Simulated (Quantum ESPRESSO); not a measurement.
A run of Quantum ESPRESSO 7.5 is set up as follows.

File run.py:

```python
import numpy as np
from ase.calculators.espresso import Espresso, EspressoProfile
from ase.io import read

atoms = read('POSCAR')

input_data = {
    'control': {'calculation': 'scf', 'prefix': 'pwscf', 'outdir': './tmp', 'tprnfor': True, 'tstress': True, 'disk_io': 'nowf'},
    'system': {'ecutwfc': 80.0, 'nbnd': 22, 'input_dft': 'pbe', 'occupations': 'smearing', 'smearing': 'mp', 'degauss': 0.00734986, 'tot_charge': 1.0},
    'electrons': {'conv_thr': 4e-10, 'electron_maxstep': 120, 'mixing_beta': 0.5},
}
pseudopotentials = {'Te': 'Te.upf', 'Bi': 'Bi.upf'}
profile = EspressoProfile(command='pw.x', pseudo_dir='pseudo')
dft = Espresso(profile=profile, input_data=input_data, pseudopotentials=pseudopotentials, kpts=(7, 7, 7), koffset=(0, 0, 0))
atoms.calc = dft

print(f'energy {atoms.get_potential_energy():.8f} eV')
print('forces (eV/A)')
print(np.round(atoms.get_forces(), 6))
print('stress (eV/A^3, Voigt)')
print(np.round(atoms.get_stress(), 8))
print(f'Fermi level {dft.get_fermi_level():.4f} eV')
```

Contents of POSCAR:

```
BiTe
1.0
    2.4227077700      1.3987509800      3.3172919500
   -2.4227077700      1.3987509800      3.3172919500
    0.0000000000     -2.7975019700      3.3172919500
Bi Te
1 1
Direct
    0.4550542100      0.5276774500      0.4942573700
    0.0449457900      0.9723225500      0.0057426300
```

Potentials or basis: PseudoDojo 0.4.1 SR PBEsol standard.

Run with:

```bash
$ OMP_NUM_THREADS=1 python run.py
```

**Question.** What does it give for the largest force?

**Answer.** 0.380 eV/Å.

**Question.** Estimate the band gap on the k mesh.

**Answer.** None (metal or under the smearing width).

**Question.** Predict the pressure.

**Answer.** -33.5 GPa.

Forces in eV/Å, atoms in the order of the input:
```
Bi   0.010 -0.147  0.351
Te  -0.010  0.147 -0.351
```

Caveat: the potentials were made for another functional, which shifts forces and pressure; the pressure on the cell as given is tens of GPa; spin-orbit coupling is left out, which moves the levels of the heavy elements.

Timing: the PBE single point behind this (2 atoms in its input) took 2.7 min of wall time on one thread of Intel Xeon Platinum 8488C (Sapphire Rapids). The host was shared with other jobs, which can slow a run.
